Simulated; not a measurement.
What does this script print? It uses an electronic-structure code through its Python package.

Script `run_robust.py`:
```python
# -*- coding: utf-8 -*-
import dft as az
import numpy as np


def main():
    vectors = np.array([
        [1.673743, 0.966336, 6.161052],
        [-1.673743, 0.966336, 6.161052],
        [0.0, -1.932672, 6.161052],
    ])
    cell = (
        az.Lattice.of(vectors)
        .atom("K", [0.0, 0.0, 0.0])
        .atom("Lu", [0.5, 0.5, 0.5])
        .atom("O", [0.227334, 0.227334, 0.227334])
        .atom("O", [0.772666, 0.772666, 0.772666])
    )

    calc = (
        cell.calculation()
        .kpoints(6, 6, 6)
        .occupations(az.OccupationsMethod.FIXED)
    )

    token = az.CancelToken()


    def watch(event):
        if event["event"] == "scf_iter":
            row = event["data"]
            print(f"iteration {row['iter']:2d}  Harris-Foulkes {row['harris_foulkes_ev']:.5f} eV  residual {row['dr2_ev']:.2e} eV")
            if row["dr2_ev"] < 1e-3:
                token.cancel()


    try:
        calc.session().plan().execute(on_event=watch, cancel=token)
        print("finished before the stop was seen")
    except az.CancelledError:
        print("stopped by the token")


if __name__ == "__main__":
    main()
```

```console
$ python run_robust.py
DeckWarning: basis.ecutwfc = 420 eV, auto-derived from the records' recommended cutoffs: set by K (normal level)
iteration  1  Harris-Foulkes -17410.99888 eV  residual 4.64e-04 eV
stopped by the token
```
(Warnings from the package without file and line.)

Reading the output:
- Absolute energies stand on the zero of these potentials, so only differences at equal settings mean something. A total without «per atom» is that of the cell as typed.
- No functional is typed, so the default, PBE, holds.
- The structure comes from a database of computed cells and needn't be a stable or known phase.
- The whole script took 0.8 s on 1 thread of Intel(R) Xeon(R) 6975P-C (Granite Rapids), on a shared host, peak memory 0.41 GiB.

(A comment or docstring line of the script was reworded after the run, the code is as it ran; lines on the test bed's own set-up are left out of the output.)
